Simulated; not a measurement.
# Te³⁺ in [Kr] 4d10 5s2 5p1: an all-electron calculation

What are the levels of the tellurium ion Te3+, how large are its shells, and how does its energy divide?

Method: Dirac Kohn-Sham, PBEsol, spin-unpolarised, spherical densities, finite nucleus; open shells are shared between the two j in proportion to 2j + 1. Code: a radial shooting solver on a logarithmic mesh, Libxc functionals.

**1. Starting point**

| Item | Value |
| --- | --- |
| element | tellurium (Z = 52) |
| charge | +3 |
| electrons | 49 |
| configuration | [Kr] 4d10 5s2 5p1 |
| nuclear rms radius | 4.7423 fm |

Outer shells as boxes (Hund's rule):

Te³⁺
```
[Kr] core
4d [↑↓][↑↓][↑↓][↑↓][↑↓]
5s [↑↓]
5p [↑ ][  ][  ]
```

**2. The calculation**

Settings of this run:

```text
Z 52
configuration [Kr] 4d10 5s2 5p1
relativity Dirac
functional pbe_sol,pbe_sol
spin unpolarised
j_filling average
nucleus finite rms 4.7423 fm
c 137.035999084
```

Command:

```
$ python run_ks.py task.json out
```

This one command runs every case of the session in turn.

**Question.** What will this run give?

As calculated:

```
                        quantity                   value
                    total energy     -6791.68343 hartree
exchange-correlation share of it                  2.54 %
                            −T/E                  1.0574
          highest occupied level       5p3/2, -31.277 eV
    most extended occupied level  5p3/2, <r> = 2.24 bohr
 radius at density 0.001 e/bohr³               3.60 bohr
    maxima of the radial density                       4
         ionisation energy, NIST        37.416 (exp.) eV
```

The radial density shows 4 maxima for 5 occupied principal shells; where shells overlap, one shows as a shoulder or not at all. Relativity lifts −T/E to 1.057. The top level binds by 31.277 eV, 84 % of the NIST ionisation energy of 37.416 eV; the potential of a semilocal functional falls off too fast, so its top eigenvalue is too shallow. Spin polarisation and multiplet splitting are left out. Sharing an open shell by 2j + 1 raises it above the true ground level by a part of the spin-orbit splitting, which enters the differences from NIST.

**Sources of the measured values.**

NIST reports: ionisation energy of Te³⁺ 37.4155 eV.

The run behind this took 0.12 s (wall time) on one thread (processor not recorded).
